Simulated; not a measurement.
# C₄H₁₂FGaN₂: single points with varied inputs, part 2 of 2

Gaussian basis; the settings change from run to run.

### Step 7. wB97X-V/cc-pVTZ

Options: charge -1, multiplicity 2, density fitting with def2-universal-jkfit.

File in.yaml:

```yaml
crystal:
  periodic: [false, false, false]
  atoms:
    - {symbol: C, position_ang: [0.604886, -1.886070, 1.290330]}
    - {symbol: N, position_ang: [0.615638, -1.537788, -0.104801]}
    - {symbol: C, position_ang: [1.130605, -2.584992, -0.952974]}
    - {symbol: Ga, position_ang: [0.067212, 0.029144, -0.814302]}
    - {symbol: F, position_ang: [0.226260, 0.092826, -2.570976]}
    - {symbol: N, position_ang: [-0.608971, 1.544965, -0.104027]}
    - {symbol: C, position_ang: [-0.845844, 1.794581, 1.292159]}
    - {symbol: C, position_ang: [-0.967344, 2.654654, -0.953422]}
    - {symbol: H, position_ang: [0.205877, -1.075814, 1.902397]}
    - {symbol: H, position_ang: [1.616853, -2.110506, 1.658582]}
    - {symbol: H, position_ang: [-0.013327, -2.776239, 1.478348]}
    - {symbol: H, position_ang: [0.531842, -3.502976, -0.862981]}
    - {symbol: H, position_ang: [1.117880, -2.275710, -1.999009]}
    - {symbol: H, position_ang: [2.166259, -2.842494, -0.687424]}
    - {symbol: H, position_ang: [-1.907105, 2.005877, 1.489839]}
    - {symbol: H, position_ang: [-0.270633, 2.661192, 1.650111]}
    - {symbol: H, position_ang: [-0.562763, 0.938119, 1.905901]}
    - {symbol: H, position_ang: [-0.395441, 3.557601, -0.694622]}
    - {symbol: H, position_ang: [-0.769653, 2.419124, -2.000057]}
    - {symbol: H, position_ang: [-2.034029, 2.904105, -0.856973]}
basis:
  gaussian: {orbitals: cc-pVTZ, fitting: {mean_field: def2-universal-jkfit}}
total_charge: -1
magnetization: {spin_polarized: true, initial_magnetization: 1}
hamiltonian: {xc: {name: wB97X-V}}
output: {forces: true}
```

The run is started by

```
dft run in.yaml --threads 4 --pin off --events-out ev --progress --plain --max-ram 66560MiB --backend cuda --devices 0, --max-vram 37GiB
```

The program printed:

```text
Functional definition: wB97X-V
  name "wB97X-V"
  cite "Mardirossian & Head-Gordon, Phys. Chem. Chem. Phys. 16, 9904 (2014) doi:10.1039/C3CP54374A"
  cite "Becke, J. Chem. Phys. 107, 8554 (1997) doi:10.1063/1.475007"
  cite "Vydrov & Van Voorhis, J. Chem. Phys. 133, 244103 (2010) doi:10.1063/1.3521275"
  parameter omega = 0.3/bohr
  parameter cx = 0.167
  parameter cx1 = 0.603
  parameter cx2 = 1.194
  parameter css0 = 0.556
  parameter css1 = -0.257
  parameter cos0 = 1.219
  parameter cos1 = -1.850
  parameter b = 6.0
  parameter c = 0.01
  exchange = spin_sum(e_x_unif_sr(omega)*poly(b97_u_x, 1 - cx, cx1, cx2)) + cx*exact_x_sr(omega) + exact_x_lr(omega)
  correlation = spin_sum(e_c_pw_same_spin*poly(b97_u_same, css0, css1))
      + integral(e_c_pw_opposite_spin*poly(b97_u_opposite, cos0, cos1)) + vv10(b, c)
1013 factors; integrals over basis functions are off by at most 9.5e-1 eV
1013 factors; integrals over basis functions are off by at most 6.1e-7 eV
mean field evaluation 1: about -62409.5116 eV, gradient 3.8e1 eV
mean field evaluation 2: about -62410.6946 eV, gradient 3.7e1 eV
mean field evaluation 4: about -62415.4522 eV, gradient 1.7e0 eV
mean field evaluation 8: about -62415.4958 eV, gradient 1.5e-1 eV
mean field evaluation 16: about -62415.4966 eV, gradient 2.6e-3 eV
mean field evaluation 32: about -62415.2699 eV, gradient 3.6e0 eV
mean field -62415.49659189 eV, -2293.7271930087 hartree, gradient 4.6e-6 eV, S^2 0.752605; 4 other end points of the search recorded, 0 dependent functions left out
the calculation of the forces begins
reference -62415.49659065 eV, -2293.7271929634 hartree; 46, 45 occupied and 375, 376 virtual orbitals, 1013 factors
Total energy: -62415.49659065 eV, -2293.7271929634 hartree
Atom 0 at     0.604886    -1.886070     1.290330 Å, force     0.146742    -0.277208    -0.317175 eV/Å
Atom 1 at     0.615638    -1.537788    -0.104801 Å, force     0.551647    -1.498198     0.658161 eV/Å
Atom 2 at     1.130605    -2.584992    -0.952974 Å, force    -0.061344     0.062172     0.348551 eV/Å
Atom 3 at     0.067212     0.029144    -0.814302 Å, force    -0.055846    -0.022413    -0.130895 eV/Å
Atom 4 at     0.226260     0.092826    -2.570976 Å, force     0.151411     0.060539    -1.465815 eV/Å
Atom 5 at    -0.608971     1.544965    -0.104027 Å, force    -0.624886     1.469669     0.657751 eV/Å
Atom 6 at    -0.845844     1.794581     1.292159 Å, force    -0.086319     0.301269    -0.317001 eV/Å
Atom 7 at    -0.967344     2.654654    -0.953422 Å, force     0.001111    -0.086650     0.349221 eV/Å
Atom 8 at     0.205877    -1.075814     1.902397 Å, force    -0.078119     0.185770     0.010863 eV/Å
Atom 9 at     1.616853    -2.110506     1.658582 Å, force     0.133533    -0.065025     0.139923 eV/Å
Atom 10 at    -0.013327    -2.776239     1.478348 Å, force    -0.074370    -0.148768     0.116212 eV/Å
Atom 11 at     0.531842    -3.502976    -0.862981 Å, force    -0.028590    -0.203137    -0.034809 eV/Å
Atom 12 at     1.117880    -2.275710    -1.999009 Å, force    -0.049074     0.149882    -0.108813 eV/Å
Atom 13 at     2.166259    -2.842494    -0.687424 Å, force     0.166862    -0.126356    -0.014848 eV/Å
Atom 14 at    -1.907105     2.005877     1.489839 Å, force    -0.155685     0.055503     0.117256 eV/Å
Atom 15 at    -0.270633     2.661192     1.650111 Å, force     0.051863     0.140365     0.139069 eV/Å
Atom 16 at    -0.562763     0.938119     1.905901 Å, force     0.072599    -0.188059     0.011045 eV/Å
Atom 17 at    -0.395441     3.557601    -0.694622 Å, force     0.033282     0.206744    -0.015186 eV/Å
Atom 18 at    -0.769653     2.419124    -2.000057 Å, force     0.066195    -0.143010    -0.108910 eV/Å
Atom 19 at    -2.034029     2.904105    -0.856973 Å, force    -0.161013     0.126908    -0.034601 eV/Å
Dipole moment:    -0.028294    -0.011345     0.486080 e Å
```

Run time: 12 s. Hardware: 1 × H100 (card shared with other runs) with 4 threads of AMD EPYC 7R13, shared host; peak host memory 1.1 GiB.

Largest force 1.727 eV/Å, ⟨S²⟩ 0.753.

### Step 8. HSE06/6-31G*

This run has atoms shaken by 0.15 Å, D3(BJ) dispersion, the search for lower states set to full.

File in.yaml:

```yaml
crystal:
  periodic: [false, false, false]
  atoms:
    - {symbol: C, position_ang: [0.526573, -1.894549, 1.370967]}
    - {symbol: N, position_ang: [0.460363, -1.606795, -0.148296]}
    - {symbol: C, position_ang: [1.096468, -2.678997, -0.995037]}
    - {symbol: Ga, position_ang: [-0.127829, -0.065297, -0.669461]}
    - {symbol: F, position_ang: [0.284387, 0.146191, -2.502816]}
    - {symbol: N, position_ang: [-0.688375, 1.685803, -0.195729]}
    - {symbol: C, position_ang: [-1.018914, 1.613334, 1.486495]}
    - {symbol: C, position_ang: [-0.998717, 2.794258, -1.063763]}
    - {symbol: H, position_ang: [0.165576, -1.329410, 2.185244]}
    - {symbol: H, position_ang: [1.711600, -2.271387, 1.567734]}
    - {symbol: H, position_ang: [-0.120457, -2.695310, 1.373646]}
    - {symbol: H, position_ang: [0.511235, -3.519686, -0.972433]}
    - {symbol: H, position_ang: [1.116498, -2.245045, -1.941982]}
    - {symbol: H, position_ang: [2.223798, -2.967447, -0.848533]}
    - {symbol: H, position_ang: [-1.545549, 1.833256, 1.519766]}
    - {symbol: H, position_ang: [-0.092247, 2.755104, 1.703662]}
    - {symbol: H, position_ang: [-0.416295, 0.901579, 2.063749]}
    - {symbol: H, position_ang: [-0.349649, 3.455138, -0.566740]}
    - {symbol: H, position_ang: [-0.844317, 2.467742, -1.923235]}
    - {symbol: H, position_ang: [-2.051229, 2.794544, -0.881609]}
basis:
  gaussian: {orbitals: "6-31G*"}
hamiltonian: {xc: {name: HSE06}, dispersion: d3bj}
scf: {lower_state_search: full}
output: {forces: true}
```

The run is started by

```
dft run in.yaml --threads 4 --pin off --events-out ev --progress --plain --max-ram 66560MiB --backend cpu
```

The program printed:

```text
Functional definition: HSE06
  name "HSE06"
  cite "Heyd, Scuseria & Ernzerhof, J. Chem. Phys. 118, 8207 (2003) doi:10.1063/1.1564060"
  cite "Krukau, Vydrov, Izmaylov & Scuseria, J. Chem. Phys. 125, 224106 (2006) doi:10.1063/1.2404663"
  cite "Heyd & Scuseria, J. Chem. Phys. 120, 7274 (2004) doi:10.1063/1.1668634"
  cite "Ernzerhof & Perdew, J. Chem. Phys. 109, 3313 (1998) doi:10.1063/1.476928"
  cite "Perdew, Burke & Ernzerhof, Phys. Rev. Lett. 77, 3865 (1996) doi:10.1103/PhysRevLett.77.3865"
  parent pbe
  parameter a = 0.25
  parameter omega = 0.11/bohr
  # The whole range is PBE's own exchange, as in plane waves. The composition of these papers is wPBEh.
  exchange = pbe_x - a*pbe_x_sr(omega) + a*exact_x_sr(omega)
  correlation = pbe_c
1675 factors; integrals over basis functions are off by at most 7.5e-4 eV
171 factors; integrals over basis functions are off by at most 2.4e-7 eV
mean field evaluation 1: about -62353.8322 eV, gradient 8.7e1 eV
mean field evaluation 2: about -62354.3940 eV, gradient 8.7e1 eV
mean field evaluation 4: about -62369.9976 eV, gradient 2.5e1 eV
mean field evaluation 8: about -62371.2991 eV, gradient 1.1e0 eV
mean field evaluation 16: about -62371.3211 eV, gradient 5.1e-4 eV
mean field -62371.32105546 eV, -2292.1037719882 hartree, gradient 1.4e-5 eV, S^2 0.000000; 0 other end points of the search recorded, 0 dependent functions left out
the calculation of the forces begins
reference -62371.32110455 eV, -2292.1037737925 hartree; 45, 45 occupied and 119, 119 virtual orbitals, 1675 factors
Total energy: -62371.64028666 eV, -2292.1155035187 hartree
Atom 0 at     0.526573    -1.894549     1.370967 Å, force     4.661628    -2.035867    -3.236546 eV/Å
Atom 1 at     0.460363    -1.606795    -0.148296 Å, force     1.778826    -1.685593     3.127644 eV/Å
Atom 2 at     1.096468    -2.678997    -0.995037 Å, force     2.172238     2.813243     1.857308 eV/Å
Atom 3 at    -0.127829    -0.065297    -0.669461 Å, force    -0.219944     4.178719    -3.721179 eV/Å
Atom 4 at     0.284387     0.146191    -2.502816 Å, force    -0.529325    -0.363505     1.682472 eV/Å
Atom 5 at    -0.688375     1.685803    -0.195729 Å, force     1.101766    -6.829472     4.470951 eV/Å
Atom 6 at    -1.018914     1.613334     1.486495 Å, force   105.966858   -35.474729   -11.497101 eV/Å
Atom 7 at    -0.998717     2.794258    -1.063763 Å, force    -2.417101    -0.072310     9.456759 eV/Å
Atom 8 at     0.165576    -1.329410     2.185244 Å, force    -0.212468     2.161927     0.304450 eV/Å
Atom 9 at     1.711600    -2.271387     1.567734 Å, force    -3.363403     1.024079    -0.091002 eV/Å
Atom 10 at    -0.120457    -2.695310     1.373646 Å, force    -1.063403    -2.816786     0.836450 eV/Å
Atom 11 at     0.511235    -3.519686    -0.972433 Å, force    -1.488369    -2.501270     0.047346 eV/Å
Atom 12 at     1.116498    -2.245045    -1.941982 Å, force    -0.308333     0.560460    -2.084677 eV/Å
Atom 13 at     2.223798    -2.967447    -0.848533 Å, force    -1.881796     0.751701     0.716410 eV/Å
Atom 14 at    -1.545549     1.833256     1.519766 Å, force  -101.243544    40.923230     8.104486 eV/Å
Atom 15 at    -0.092247     2.755104     1.703662 Å, force    -3.041429    -2.905052     0.138685 eV/Å
Atom 16 at    -0.416295     0.901579     2.063749 Å, force    -1.226383    -0.131569    -0.747643 eV/Å
Atom 17 at    -0.349649     3.455138    -0.566740 Å, force     0.372974     2.708407    -0.538505 eV/Å
Atom 18 at    -0.844317     2.467742    -1.923235 Å, force     2.095263    -2.322348    -8.379231 eV/Å
Atom 19 at    -2.051229     2.794544    -0.881609 Å, force    -1.154055     2.016737    -0.447078 eV/Å
Dipole moment:    -0.168504    -0.230775     0.799704 e Å
```

It took 4.4 s on 4 threads of AMD EPYC 7R13, shared host; peak memory 0.59 GiB.

Largest force 112.337 eV/Å, dipole 4.08 D.

### Step 9. r2SCANh/cc-pVTZ

File in.yaml:

```yaml
crystal:
  periodic: [false, false, false]
  atoms:
    - {symbol: C, position_ang: [0.604886, -1.886070, 1.290330]}
    - {symbol: N, position_ang: [0.615638, -1.537788, -0.104801]}
    - {symbol: C, position_ang: [1.130605, -2.584992, -0.952974]}
    - {symbol: Ga, position_ang: [0.067212, 0.029144, -0.814302]}
    - {symbol: F, position_ang: [0.226260, 0.092826, -2.570976]}
    - {symbol: N, position_ang: [-0.608971, 1.544965, -0.104027]}
    - {symbol: C, position_ang: [-0.845844, 1.794581, 1.292159]}
    - {symbol: C, position_ang: [-0.967344, 2.654654, -0.953422]}
    - {symbol: H, position_ang: [0.205877, -1.075814, 1.902397]}
    - {symbol: H, position_ang: [1.616853, -2.110506, 1.658582]}
    - {symbol: H, position_ang: [-0.013327, -2.776239, 1.478348]}
    - {symbol: H, position_ang: [0.531842, -3.502976, -0.862981]}
    - {symbol: H, position_ang: [1.117880, -2.275710, -1.999009]}
    - {symbol: H, position_ang: [2.166259, -2.842494, -0.687424]}
    - {symbol: H, position_ang: [-1.907105, 2.005877, 1.489839]}
    - {symbol: H, position_ang: [-0.270633, 2.661192, 1.650111]}
    - {symbol: H, position_ang: [-0.562763, 0.938119, 1.905901]}
    - {symbol: H, position_ang: [-0.395441, 3.557601, -0.694622]}
    - {symbol: H, position_ang: [-0.769653, 2.419124, -2.000057]}
    - {symbol: H, position_ang: [-2.034029, 2.904105, -0.856973]}
basis:
  gaussian: {orbitals: cc-pVTZ}
hamiltonian: {xc: {name: r2SCANh}}
```

The run is started by

```
dft run in.yaml --threads 4 --pin off --events-out ev --progress --plain --max-ram 66560MiB --backend cuda --devices 0, --max-vram 37GiB
```

The program printed:

```text
Functional definition: r2SCANh
  name "r2SCANh"
  cite "Bursch, Neugebauer, Ehlert & Grimme, J. Chem. Phys. 156, 134105 (2022) doi:10.1063/5.0086040"
  cite "Furness, Kaplan, Ning, Perdew & Sun, J. Phys. Chem. Lett. 11, 8208 (2020) doi:10.1021/acs.jpclett.0c02405"
  cite "Furness, Kaplan, Ning, Perdew & Sun, J. Phys. Chem. Lett. 11, 9248 (2020) doi:10.1021/acs.jpclett.0c03077"
  parent r2scan
  parameter a = 0.1
  parameter k0 = 0.174
  parameter k1 = 0.065
  parameter a1 = 4.9479
  exchange = (1 - a)*r2scan_x(k0 = k0, k1 = k1, a1 = a1) + a*exact_x
  correlation = r2scan_c
2243 factors; their error is unknown
mean field evaluation 1: about -62398.2130 eV, gradient 9.9e1 eV
mean field evaluation 2: about -62366.5816 eV, gradient 1.5e2 eV
mean field evaluation 4: about -62418.3094 eV, gradient 8.8e0 eV
mean field evaluation 8: about -62418.4382 eV, gradient 2.9e-1 eV
mean field evaluation 16: about -62418.4749 eV, gradient 3.3e-4 eV
mean field -62418.47485860 eV, -2293.8366422916 hartree, gradient 1.0e-5 eV, S^2 0.000000; 0 other end points of the search recorded, 0 dependent functions left out
reference -62418.47487458 eV, -2293.8366428790 hartree; 45, 45 occupied and 376, 376 virtual orbitals, 2243 factors
Total energy: -62418.47487458 eV, -2293.8366428790 hartree
```

Run time: 3.1 s. Hardware: 1 × H100 (card shared with other runs) with 4 threads of AMD EPYC 7R13, shared host; peak host memory 0.95 GiB.

### Step 10. HSE06/def2-SVPD

Set apart from the defaults: multiplicity 3, the search for lower states set to off.

Changes to in.yaml since step 9:

```diff
@@ -24,3 +24,5 @@
 basis:
-  gaussian: {orbitals: cc-pVTZ}
-hamiltonian: {xc: {name: r2SCANh}}
+  gaussian: {orbitals: def2-SVPD}
+magnetization: {spin_polarized: true, initial_magnetization: 2}
+hamiltonian: {xc: {name: HSE06}}
+scf: {lower_state_search: off}
```

Launched as before.

The program printed:

```text
Functional definition: HSE06
  name "HSE06"
  cite "Heyd, Scuseria & Ernzerhof, J. Chem. Phys. 118, 8207 (2003) doi:10.1063/1.1564060"
  cite "Krukau, Vydrov, Izmaylov & Scuseria, J. Chem. Phys. 125, 224106 (2006) doi:10.1063/1.2404663"
  cite "Heyd & Scuseria, J. Chem. Phys. 120, 7274 (2004) doi:10.1063/1.1668634"
  cite "Ernzerhof & Perdew, J. Chem. Phys. 109, 3313 (1998) doi:10.1063/1.476928"
  cite "Perdew, Burke & Ernzerhof, Phys. Rev. Lett. 77, 3865 (1996) doi:10.1103/PhysRevLett.77.3865"
  parent pbe
  parameter a = 0.25
  parameter omega = 0.11/bohr
  # The whole range is PBE's own exchange, as in plane waves. The composition of these papers is wPBEh.
  exchange = pbe_x - a*pbe_x_sr(omega) + a*exact_x_sr(omega)
  correlation = pbe_c
these checks for a lower state are left out or cut short: stability, starts, cluster_reference, orbital_swaps, neighbouring_geometries, increment
2429 factors; their error is unknown
281 factors; integrals over basis functions are off by at most 2.7e-7 eV
mean field evaluation 1: about -62370.6461 eV, gradient 5.5e1 eV
mean field evaluation 2: about -62353.8476 eV, gradient 8.5e1 eV
mean field evaluation 4: about -62383.8316 eV, gradient 3.8e0 eV
mean field evaluation 8: about -62383.8952 eV, gradient 1.4e-1 eV
mean field evaluation 16: about -62384.0552 eV, gradient 1.8e-3 eV
mean field -62384.05515077 eV, -2292.5717413595 hartree, gradient 7.3e-6 eV, S^2 2.016336; 0 other end points of the search recorded, 0 dependent functions left out
reference -62384.05523369 eV, -2292.5717444066 hartree; 46, 44 occupied and 231, 233 virtual orbitals, 2429 factors
Total energy: -62384.05523369 eV, -2292.5717444066 hartree
Checks for a lower state left out: stability, starts, cluster_reference, orbital_swaps, neighbouring_geometries, increment
```

Wall time 4.2 s (1 × H100 (card shared with other runs) with 4 threads of AMD EPYC 7R13, shared host); peak host memory 0.89 GiB.

⟨S²⟩ 2.016.

### Step 11. All runs side by side

| level | charge | multiplicity | geometry | functions | energy (eV) | time |
| --- | --- | --- | --- | --- | --- | --- |
| rPW86-PBE/def2-mTZVPP | 0 | 1 | relaxed | 244 | -62466.064 | 6.5 s |
| RPA/aug-cc-pVTZ | 0 | 1 | relaxed | 657 | -62380.062 | 9.5 s |
| PBE0/def2-mTZVPP | 0 | 1 | relaxed | 244 | -62405.456 | 5.5 s |
| B97M-V/def2-TZVP | 0 | 3 | shaken | 337 | -62397.827 | 20 s |
| wB97X-V/6-31G* | 0 | 1 | relaxed | 164 | -62404.836 | 10 s |
| wB97X-V/cc-pVTZ | -1 | 2 | relaxed | 421 | -62415.497 | 12 s |
| HSE06/6-31G* | 0 | 1 | shaken | 164 | -62371.640 | 4.4 s |
| r2SCANh/cc-pVTZ | 0 | 1 | relaxed | 421 | -62418.475 | 3.1 s |
| HSE06/def2-SVPD | 0 | 3 | relaxed | 277 | -62384.055 | 4.2 s |

### Step 12. Summary of results

The summary covers parts 1 to 2.

| quantity | value |
| --- | --- |
| runs | 9 |
| quickest | r2SCANh/cc-pVTZ, 3.1 s |
| slowest | B97M-V/def2-TZVP, 20 s |
| spread of total energies, same state and geometry | 86.0 eV |
| dipole, same state and geometry | 2.47 to 2.68 D |

Run time spans a factor of 6, from r2SCANh/cc-pVTZ to B97M-V/def2-TZVP. The jobs differ in tasks and options as well as level. The totals spread over 86 eV; they can't be compared across methods or bases. At the PBE0-D4/def2-TZVP geometry and in the same state, the sound runs without point charges leave forces up to 0.33 eV/Å (wB97X-V/6-31G*), against 112.3 eV/Å where the atoms were moved.
